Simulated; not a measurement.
# HfTaN2: single point with PBEsol

Crystal: HfTaN2.

```
Ta Hf N
1.0
     1.58632    0.91586    5.13439
    -1.58632    0.91586    5.13439
     0.00000   -1.83172    5.13439
Ta Hf N
1 1 2
Cartesian
  0.0000 0.0000 7.7016
  0.0000 0.0000 0.0000
  0.0000 0.0000 11.5478
  0.0000 0.0000 3.8554
```

The cell comes from a database or a generator and needn't be the stable form of this composition.

| Property | Result |
| --- | --- |
| Program | unnamed code |
| Task | single point |
| Functional | PBEsol |
| Potentials or basis | all-electron LAPW, scalar-relativistic |
| Cutoff | 324 eV (chosen from the basis error) |
| Basis error allowed | 0.002 eV/atom |
| k mesh | 6 × 6 × 6 |
| Occupations | fermi-dirac, width 0.03 eV |
| Spin | no spin polarisation |

```yaml
Pressure: -7.4 GPa
Largest_force: 0.220 eV/Å
Band_gap_on_the_k_mesh: none (metal or under the smearing width)
```

Forces in eV/Å, atoms in the order of the input:
```
Ta   0.000  0.000  0.000
Hf   0.000  0.000  0.000
N    0.000  0.000  0.220
N    0.000  0.000 -0.220
```

Stress tensor (GPa, compression positive):
```
-8.28  0.00  0.00
 0.00 -8.28  0.00
 0.00  0.00 -5.72
```

Levels at points of the mesh, in eV from the Fermi level:
| k point | band 47 | band 48 | band 49 | band 50 | band 51 | band 52 |
| --- | --- | --- | --- | --- | --- | --- |
| (0.00, 0.00, 0.00) | -3.33 | -3.28 | -1.37 | -1.37 | -1.21 | 0.92 |
| (0.00, 0.00, -0.50) | -5.73 | -5.63 | -1.66 | -0.89 | 2.54 | 2.60 |
| (0.00, -0.50, -0.50) | -4.62 | -4.11 | -4.06 | 2.31 | 2.32 | 2.87 |
| (-0.50, -0.50, -0.50) | -5.51 | -5.51 | -0.51 | -0.16 | -0.16 | 0.29 |

It took 20 s on 2 threads of Arm Neoverse V2, on a shared host, peak memory 0.48 GiB.

Caveat: the k mesh is coarse (spacing up to 0.39 Å⁻¹), so the values aren't converged; the k mesh is thin for a metal, which can move the energy by tens of meV per atom. Spin-orbit coupling is left out, which matters for the levels of Hf, Ta.
